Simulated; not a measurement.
**BH₄NSiTe: single points with varied inputs**

Aim: run BH₄NSiTe under a spread of inputs, and see what each costs and gives.

Computed with an electronic-structure code, Gaussian basis. Level: the settings change from run to run.

1 further run of the same task is left out (for a known fault of the program).

## Step 1: The relaxed structure

The geometry comes from an earlier relaxation with PBE0-D4 in a triple-zeta def2 set; it is a stationary point, not always the lowest conformer. Te takes a core potential in def2 sets; no spin-orbit term is included.

8 atoms, charge 0, spin multiplicity 1.

Atoms are counted from 1 here; the program's logs count them from 0.

Bond lengths: Te1–B2 2.130 Å, Te1–H5 1.655 Å, B2–N3 1.384 Å, B2–Si4 1.925 Å, N3–Si4 1.751 Å, N3–H6 1.008 Å, Si4–H7 1.484 Å, Si4–H8 1.484 Å. Angles: B2–Te1–H5 93.1°, Te1–B2–N3 136.6°, Te1–B2–Si4 162.0°, N3–B2–Si4 61.4°, B2–N3–Si4 74.7°, B2–N3–H6 138.2°, Si4–N3–H6 147.0°, B2–Si4–N3 43.9°, B2–Si4–H7 124.8°, B2–Si4–H8 124.8°, N3–Si4–H7 115.5°, N3–Si4–H8 115.5°, H7–Si4–H8 110.3°.

## Step 2: revPBE0/def2-mTZVP

Options: charge -1, multiplicity 2, a grid of angular degree 47, D3(BJ) with three-body dispersion.

in.yaml reads:

```yaml
crystal:
  periodic: [false, false, false]
  atoms:
    - {symbol: Te, position_ang: [-0.483012, 2.607297, -0.647212]}
    - {symbol: B, position_ang: [0.002410, 0.602960, -0.114302]}
    - {symbol: N, position_ang: [1.089918, -0.058565, 0.428962]}
    - {symbol: Si, position_ang: [-0.117696, -1.298147, 0.161234]}
    - {symbol: H, position_ang: [-1.996090, 2.196234, -1.176784]}
    - {symbol: H, position_ang: [2.016266, 0.162431, 0.758407]}
    - {symbol: H, position_ang: [-0.652814, -1.944562, 1.385336]}
    - {symbol: H, position_ang: [0.233319, -2.324749, -0.851441]}
basis:
  gaussian: {orbitals: def2-mTZVP, final_grid: {core_spheres: 20, valence_spheres: 16, degree: 47}}
total_charge: -1
magnetization: {spin_polarized: true, initial_magnetization: 1}
hamiltonian: {xc: {name: revPBE0}, dispersion: d3bjatm}
```

On the command line:

```sh
$ dft run in.yaml --threads 2 --pin off --events-out ev --progress --plain --max-ram 4352MiB
```

Standard output:

```text
Functional definition: revPBE0
  name "revPBE0"
  cite "Zhang & Yang, Phys. Rev. Lett. 80, 890 (1998) doi:10.1103/PhysRevLett.80.890"
  cite "Adamo & Barone, J. Chem. Phys. 110, 6158 (1999) doi:10.1063/1.478522"
  cite "Perdew, Burke & Ernzerhof, Phys. Rev. Lett. 77, 3865 (1996) doi:10.1103/PhysRevLett.77.3865"
  parameter a = 0.25
  parameter kappa = 1.245
  parameter beta = 0.06672455060314922
  exchange = (1 - a)*pbe_x(kappa = kappa, mu = beta*pi^2/3) + a*exact_x
  correlation = pbe_c(beta = beta)
1073 factors; integrals over basis functions are off by at most 8.7e-4 eV
mean field evaluation 1: about -17398.3397 eV, gradient 2.5e1 eV
mean field evaluation 2: about -17391.6979 eV, gradient 4.3e1 eV
mean field evaluation 4: about -17401.1069 eV, gradient 2.5e0 eV
mean field evaluation 8: about -17401.1940 eV, gradient 3.6e-1 eV
mean field evaluation 16: about -17401.1968 eV, gradient 4.5e-3 eV
mean field evaluation 32: about -17400.6648 eV, gradient 3.7e0 eV
mean field -17401.19682328 eV, -639.4821883005 hartree, gradient 1.8e-5 eV, S^2 0.759450; 5 other end points of the search recorded, 0 dependent functions left out
reference -17401.19686621 eV, -639.4821898784 hartree; 28, 27 occupied and 80, 81 virtual orbitals, 1073 factors
Total energy: -17401.60652237 eV, -639.4972444647 hartree
```

Run time: 14 s. Hardware: 2 threads of Arm Neoverse V1, shared host; peak memory 0.36 GiB.

⟨S²⟩ 0.759.

## Step 3: revPBE/def2-SVPD

Set apart from the defaults: unrestricted orbitals, coordinates scaled by 0.96, D4 dispersion.

in.yaml reads:

```yaml
crystal:
  periodic: [false, false, false]
  atoms:
    - {symbol: Te, position_ang: [-0.463692, 2.503005, -0.621324]}
    - {symbol: B, position_ang: [0.002313, 0.578842, -0.109729]}
    - {symbol: N, position_ang: [1.046321, -0.056222, 0.411803]}
    - {symbol: Si, position_ang: [-0.112988, -1.246222, 0.154784]}
    - {symbol: H, position_ang: [-1.916246, 2.108385, -1.129713]}
    - {symbol: H, position_ang: [1.935616, 0.155934, 0.728071]}
    - {symbol: H, position_ang: [-0.626701, -1.866780, 1.329923]}
    - {symbol: H, position_ang: [0.223986, -2.231759, -0.817383]}
basis:
  gaussian: {orbitals: def2-SVPD}
magnetization: {spin_polarized: true, initial_magnetization: 0}
hamiltonian: {xc: {name: revPBE}, dispersion: d4}
output: {forces: true}
```

Launched as before.

Standard output (excerpt; [...] marks lines left out):

```text
Functional definition: revPBE
  name "revPBE"
  cite "Zhang & Yang, Phys. Rev. Lett. 80, 890 (1998) doi:10.1103/PhysRevLett.80.890"
  cite "Perdew, Burke & Ernzerhof, Phys. Rev. Lett. 77, 3865 (1996) doi:10.1103/PhysRevLett.77.3865"
[...]
1198 factors; their error is unknown
[...]
mean field -17396.83113759 eV, -639.3217523107 hartree, gradient 2.4e-5 eV, S^2 0.000000; 0 other end points of the search recorded, 0 dependent functions left out
[...]
reference -17396.83122371 eV, -639.3217554757 hartree; 27, 27 occupied and 104, 104 virtual orbitals, 1198 factors
Total energy: -17397.40285123 eV, -639.3427623996 hartree
Atom 0 at    -0.463692     2.503005    -0.621324 Å, force     1.120656     2.200068     0.070076 eV/Å
Atom 1 at     0.002313     0.578842    -0.109729 Å, force    -2.177369     1.542692    -1.124806 eV/Å
Atom 2 at     1.046321    -0.056222     0.411803 Å, force     2.203494    -0.200450     0.906955 eV/Å
Atom 3 at    -0.112988    -1.246222     0.154784 Å, force    -1.837300    -1.964345    -0.394006 eV/Å
Atom 4 at    -1.916246     2.108385    -1.129713 Å, force    -1.608138    -0.387729    -0.571197 eV/Å
Atom 5 at     1.935616     0.155934     0.728071 Å, force     2.532789     0.569189     0.906700 eV/Å
Atom 6 at    -0.626701    -1.866780     1.329923 Å, force    -0.594007    -0.675092     1.307032 eV/Å
Atom 7 at     0.223986    -2.231759    -0.817383 Å, force     0.359877    -1.084333    -1.100754 eV/Å
Dipole moment:     0.226057    -0.074256     0.102180 e Å
```

Wall time 4.3 s (2 threads of Arm Neoverse V1, shared host).

Largest force 2.896 eV/Å, dipole 1.24 D, ⟨S²⟩ 0.000.

## Step 4: SPW92/STO-3G

This run has charge +1, multiplicity 2, restricted open-shell orbitals, atoms shaken by 0.15 Å, a point charge of 2.00 e beside it, the search for lower states set to light.

in.yaml reads:

```yaml
crystal:
  periodic: [false, false, false]
  atoms:
    - {symbol: Te, position_ang: [-0.704840, 2.503195, -0.619027]}
    - {symbol: B, position_ang: [0.091109, 0.386095, -0.190993]}
    - {symbol: N, position_ang: [0.917269, 0.139260, 0.644134]}
    - {symbol: Si, position_ang: [-0.269422, -1.544854, 0.116608]}
    - {symbol: H, position_ang: [-1.691377, 2.480435, -0.960199]}
    - {symbol: H, position_ang: [2.130918, 0.298022, 0.698876]}
    - {symbol: H, position_ang: [-0.814297, -2.012829, 1.205724]}
    - {symbol: H, position_ang: [0.088366, -2.306024, -0.890811]}
basis:
  gaussian: {orbitals: STO-3G, point_charges: [{charge: 2.00, position_ang: [5.294, 0.166, 0.306]}]}
total_charge: 1
magnetization: {spin_polarized: false, initial_magnetization: 1}
hamiltonian: {xc: {name: SPW92}}
scf: {lower_state_search: light}
output: {forces: true}
```

Same command.

Standard output (excerpt; [...] marks lines left out):

```text
Functional definition: SPW92
  name "SPW92"
  cite "Dirac, Proc. Camb. Phil. Soc. 26, 376 (1930) doi:10.1017/S0305004100016108"
  cite "Slater, Phys. Rev. 81, 385 (1951) doi:10.1103/PhysRev.81.385"
  cite "Perdew & Wang, Phys. Rev. B 45, 13244 (1992) doi:10.1103/PhysRevB.45.13244"
[...]
570 factors; integrals over basis functions are off by at most 8.0e-5 eV
[...]
mean field -187963.90040171 eV, -6907.5459332551 hartree, gradient 2.3e-5 eV, S^2 0.750000; 5 other end points of the search recorded, 0 dependent functions left out
[...]
reference -187963.90042369 eV, -6907.5459340627 hartree; 41, 40 occupied and 9, 10 virtual orbitals, 570 factors
Total energy: -187963.90042369 eV, -6907.5459340627 hartree
Atom 0 at    -0.704840     2.503195    -0.619027 Å, force    39.735815     0.291025    13.747286 eV/Å
Atom 1 at     0.091109     0.386095    -0.190993 Å, force   -11.377302     4.330953    -8.495718 eV/Å
Atom 2 at     0.917269     0.139260     0.644134 Å, force    14.409857    -5.251261     7.658100 eV/Å
Atom 3 at    -0.269422    -1.544854     0.116608 Å, force     0.535635     6.968707    -0.674304 eV/Å
Atom 4 at    -1.691377     2.480435    -0.960199 Å, force   -39.280634    -1.462340   -13.776004 eV/Å
Atom 5 at     2.130918     0.298022     0.698876 Å, force    -4.926638    -0.203300     0.492487 eV/Å
Atom 6 at    -0.814297    -2.012829     1.205724 Å, force    -2.039025    -1.776346     4.516553 eV/Å
Atom 7 at     0.088366    -2.306024    -0.890811 Å, force     1.972713    -2.963133    -3.500418 eV/Å
Dipole moment:    -0.064911    -1.384951    -0.026144 e Å
```

Wall time 2.8 s (2 threads of Arm Neoverse V1, shared host).

Largest force 42.048 eV/Å.

## Step 5: HF/x2c-TZVPPall

Set apart from the defaults: atoms shaken by 0.03 Å.

in.yaml reads:

```yaml
crystal:
  periodic: [false, false, false]
  atoms:
    - {symbol: Te, position_ang: [-0.504587, 2.581170, -0.602131]}
    - {symbol: B, position_ang: [-0.028670, 0.580947, -0.120641]}
    - {symbol: N, position_ang: [1.093658, -0.104342, 0.466317]}
    - {symbol: Si, position_ang: [-0.130835, -1.320145, 0.177828]}
    - {symbol: H, position_ang: [-1.909714, 2.201928, -1.204363]}
    - {symbol: H, position_ang: [1.948984, 0.182282, 0.757947]}
    - {symbol: H, position_ang: [-0.642146, -1.969696, 1.428416]}
    - {symbol: H, position_ang: [0.209217, -2.329653, -0.865603]}
basis:
  gaussian: {orbitals: x2c-TZVPPall}
hamiltonian: {xc: {name: HF}}
output: {forces: true}
```

The command is unchanged.

Standard output (excerpt; [...] marks lines left out):

```text
Functional definition: HF
  name "HF"
  cite "Fock, Z. Phys. 61, 126 (1930) doi:10.1007/BF01340294"
  parent pbe
[...]
1732 factors; their error is unknown
[...]
mean field -194891.03602998 eV, -7162.1134722130 hartree, gradient 4.6e-6 eV, S^2 0.000000; 0 other end points of the search recorded, 0 dependent functions left out
[...]
reference -194891.03602998 eV, -7162.1134722130 hartree; 41, 41 occupied and 179, 179 virtual orbitals, 1732 factors
Total energy: -194891.03602998 eV, -7162.1134722130 hartree
Relativity: scalar
Atom 0 at    -0.504587     2.581170    -0.602131 Å, force     1.184425     0.869090     0.376114 eV/Å
Atom 1 at    -0.028670     0.580947    -0.120641 Å, force     1.655792    -1.605115     1.133537 eV/Å
Atom 2 at     1.093658    -0.104342     0.466317 Å, force    -4.418691     0.134912    -1.925026 eV/Å
Atom 3 at    -0.130835    -1.320145     0.177828 Å, force     0.729086     0.059484     0.355677 eV/Å
Atom 4 at    -1.909714     2.201928    -1.204363 Å, force    -1.375737    -0.266281    -0.584108 eV/Å
Atom 5 at     1.948984     0.182282     0.757947 Å, force     2.380951     0.558306     0.858705 eV/Å
Atom 6 at    -0.642146    -1.969696     1.428416 Å, force     0.036881     0.114418    -0.548805 eV/Å
Atom 7 at     0.209217    -2.329653    -0.865603 Å, force    -0.192707     0.135185     0.333906 eV/Å
Dipole moment:     0.097866    -0.145593     0.058851 e Å
```

Run time: 7 s. Hardware: 2 threads of Arm Neoverse V1, shared host; peak memory 0.74 GiB.

Largest force 4.822 eV/Å, dipole 0.89 D.

## Step 6: wB97X/def2-mTZVPP

Options: charge -1, multiplicity 2, a point charge of 2.00 e beside it, high accuracy, the search for lower states set to light.

in.yaml reads:

```yaml
crystal:
  periodic: [false, false, false]
  atoms:
    - {symbol: Te, position_ang: [-0.483012, 2.607297, -0.647212]}
    - {symbol: B, position_ang: [0.002410, 0.602960, -0.114302]}
    - {symbol: N, position_ang: [1.089918, -0.058565, 0.428962]}
    - {symbol: Si, position_ang: [-0.117696, -1.298147, 0.161234]}
    - {symbol: H, position_ang: [-1.996090, 2.196234, -1.176784]}
    - {symbol: H, position_ang: [2.016266, 0.162431, 0.758407]}
    - {symbol: H, position_ang: [-0.652814, -1.944562, 1.385336]}
    - {symbol: H, position_ang: [0.233319, -2.324749, -0.851441]}
basis:
  gaussian: {orbitals: def2-mTZVPP, point_charges: [{charge: 2.00, position_ang: [5.017, -0.854, -0.348]}]}
total_charge: -1
magnetization: {spin_polarized: true, initial_magnetization: 1}
hamiltonian: {xc: {name: wB97X}}
accuracy: high
scf: {lower_state_search: light}
output: {forces: true}
```

Launched as before.

Standard output (excerpt; [...] marks lines left out):

```text
Functional definition: wB97X
  name "wB97X"
  cite "Chai & Head-Gordon, J. Chem. Phys. 128, 084106 (2008) doi:10.1063/1.2834918"
  cite "Becke, J. Chem. Phys. 107, 8554 (1997) doi:10.1063/1.475007"
[...]
  # The coefficients of nought are those of the uniform gas.
[...]
      + exact_x_lr(omega)
[...]
      + integral(e_c_pw_opposite_spin*poly(b97_u_opposite, 1, cos1, cos2, cos3, cos4))
2610 factors; integrals over basis functions are off by at most 3.8e-9 eV
476 factors; integrals over basis functions are off by at most 2.2e-9 eV
[...]
mean field -17408.36953487 eV, -639.7457805896 hartree, gradient 9.4e-8 eV, S^2 0.755111; 4 other end points of the search recorded, 0 dependent functions left out
[...]
reference -17408.36953276 eV, -639.7457805122 hartree; 28, 27 occupied and 98, 99 virtual orbitals, 2610 factors
Total energy: -17408.36953276 eV, -639.7457805122 hartree
Atom 0 at    -0.483012     2.607297    -0.647212 Å, force    -0.206471     0.230217    -0.136480 eV/Å
Atom 1 at     0.002410     0.602960    -0.114302 Å, force     0.649423    -0.245753     0.154802 eV/Å
Atom 2 at     1.089918    -0.058565     0.428962 Å, force    -0.653874     0.588988    -0.395980 eV/Å
Atom 3 at    -0.117696    -1.298147     0.161234 Å, force    -0.332002    -1.073652    -0.110151 eV/Å
Atom 4 at    -1.996090     2.196234    -1.176784 Å, force     0.104846     0.074045    -0.008256 eV/Å
Atom 5 at     2.016266     0.162431     0.758407 Å, force     2.040873     0.118955     0.293366 eV/Å
Atom 6 at    -0.652814    -1.944562     1.385336 Å, force     0.108413     0.039143    -0.033559 eV/Å
Atom 7 at     0.233319    -2.324749    -0.851441 Å, force     0.093419     0.014718    -0.080609 eV/Å
Dipole moment:    -1.426263     1.841739    -0.465766 e Å
```

Wall time 90 s (2 threads of Arm Neoverse V1, shared host); peak memory 1.4 GiB.

Largest force 2.065 eV/Å, ⟨S²⟩ 0.755.

## Step 7: BCCD(T)/def2-mTZVP

Options: unrestricted orbitals, correlated electrons set to all, 1 DIIS vectors.

Edit in.yaml of step 6 so:

```diff
@@ -12,8 +12,5 @@
 basis:
-  gaussian: {orbitals: def2-mTZVPP, point_charges: [{charge: 2.00, position_ang: [5.017, -0.854, -0.348]}]}
-total_charge: -1
-magnetization: {spin_polarized: true, initial_magnetization: 1}
-hamiltonian: {xc: {name: wB97X}}
-accuracy: high
-scf: {lower_state_search: light}
-output: {forces: true}
+  gaussian: {orbitals: def2-mTZVP}
+magnetization: {spin_polarized: true, initial_magnetization: 0}
+hamiltonian: {xc: {name: HF}}
+correlation: {method: bccd_t, electrons: all, diis_vectors: 1}
```

Launched as before.

Standard output (excerpt; [...] marks lines left out):

```text
Functional definition: HF
  name "HF"
  cite "Fock, Z. Phys. 61, 126 (1930) doi:10.1007/BF01340294"
  parent pbe
[...]
1073 factors; integrals over basis functions are off by at most 8.7e-4 eV
[...]
mean field -17345.01972485 eV, -637.4177180117 hartree, gradient 1.0e-6 eV, S^2 0.000000; 0 other end points of the search recorded, 0 dependent functions left out
reference -17345.01972485 eV, -637.4177180117 hartree; 27, 27 occupied and 81, 81 virtual orbitals, 1073 factors
second order -16.20154680 eV of doubles, -0.00000000 eV of singles
cycle   1  -16.55721273 eV  change   -3.6e-1 eV  update   1.1e-1
[...]
cycle  14  -17.09891709 eV  change   -1.8e-5 eV  update   3.1e-5
perturbative correction -0.67758162 eV, -0.0249006651 hartree
Total energy: -17362.79622356 eV, -638.0709922897 hartree
```

Wall time 4 min (2 threads of Arm Neoverse V1, shared host); peak memory 2.5 GiB.

⟨S²⟩ 0.000.

## Step 8: SPW92/def2-mTZVPP

Edit in.yaml of step 7 so:

```diff
@@ -12,5 +12,4 @@
 basis:
-  gaussian: {orbitals: def2-mTZVP}
-magnetization: {spin_polarized: true, initial_magnetization: 0}
-hamiltonian: {xc: {name: HF}}
-correlation: {method: bccd_t, electrons: all, diis_vectors: 1}
+  gaussian: {orbitals: def2-mTZVPP}
+hamiltonian: {xc: {name: SPW92}}
+output: {forces: true}
```

The command is unchanged.

Standard output (excerpt; [...] marks lines left out):

```text
Functional definition: SPW92
  name "SPW92"
  cite "Dirac, Proc. Camb. Phil. Soc. 26, 376 (1930) doi:10.1017/S0305004100016108"
  cite "Slater, Phys. Rev. 81, 385 (1951) doi:10.1103/PhysRev.81.385"
  cite "Perdew & Wang, Phys. Rev. B 45, 13244 (1992) doi:10.1103/PhysRevB.45.13244"
[...]
1164 factors; their error is unknown
[...]
mean field -17341.17403445 eV, -637.2763914962 hartree, gradient 3.4e-5 eV, S^2 0.000000; 0 other end points of the search recorded, 0 dependent functions left out
[...]
reference -17341.17407574 eV, -637.2763930135 hartree; 27, 27 occupied and 99, 99 virtual orbitals, 1164 factors
Total energy: -17341.17407574 eV, -637.2763930135 hartree
Atom 0 at    -0.483012     2.607297    -0.647212 Å, force     0.241174    -0.049470     0.103932 eV/Å
Atom 1 at     0.002410     0.602960    -0.114302 Å, force     0.046364     0.053044     0.009391 eV/Å
Atom 2 at     1.089918    -0.058565     0.428962 Å, force    -0.474904     0.176527    -0.218160 eV/Å
Atom 3 at    -0.117696    -1.298147     0.161234 Å, force    -0.179934    -0.028846    -0.066404 eV/Å
Atom 4 at    -1.996090     2.196234    -1.176784 Å, force    -0.177334    -0.081280    -0.056442 eV/Å
Atom 5 at     2.016266     0.162431     0.758407 Å, force     0.509307     0.062560     0.191142 eV/Å
Atom 6 at    -0.652814    -1.944562     1.385336 Å, force    -0.039990    -0.041548     0.163794 eV/Å
Atom 7 at     0.233319    -2.324749    -0.851441 Å, force     0.075317    -0.090988    -0.127253 eV/Å
Dipole moment:     0.198998    -0.095728     0.095112 e Å
```

Wall time 1.3 s (2 threads of Arm Neoverse V1, shared host).

Largest force 0.552 eV/Å, dipole 1.15 D.

## Step 9: The runs in one table

| level | charge | multiplicity | geometry | functions | energy (eV) | time |
| --- | --- | --- | --- | --- | --- | --- |
| revPBE0/def2-mTZVP | -1 | 2 | relaxed | 108 | -17401.607 | 14 s |
| revPBE/def2-SVPD | 0 | 1 | scaled | 131 | -17397.403 | 4.3 s |
| SPW92/STO-3G | 1 | 2 | shaken, point charge | 50 | -187963.900 | 2.8 s |
| HF/x2c-TZVPPall | 0 | 1 | shaken | 220 | -194891.036 | 7 s |
| wB97X/def2-mTZVPP | -1 | 2 | relaxed, point charge | 126 | -17408.370 | 90 s |
| BCCD(T)/def2-mTZVP | 0 | 1 | relaxed | 108 | -17362.796 | 4 min |
| SPW92/def2-mTZVPP | 0 | 1 | relaxed | 126 | -17341.174 | 1.3 s |

## Step 10: Outcome

```
                                         quantity                      value
                                             runs                          7
                                         quickest   SPW92/def2-mTZVPP, 1.3 s
                                          slowest  BCCD(T)/def2-mTZVP, 4 min
spread of total energies, same state and geometry                    21.6 eV
```

**Reading.** BCCD(T)/def2-mTZVP took 183 times as long as SPW92/def2-mTZVPP. The jobs differ in tasks and options as well as level. The totals spread over 22 eV; they can't be compared across methods or bases. At the PBE0-D4/def2-TZVP geometry and in the same state, runs without warnings or point charges leave forces up to 0.55 eV/Å (SPW92/def2-mTZVPP), against 4.8 eV/Å where the atoms were moved.
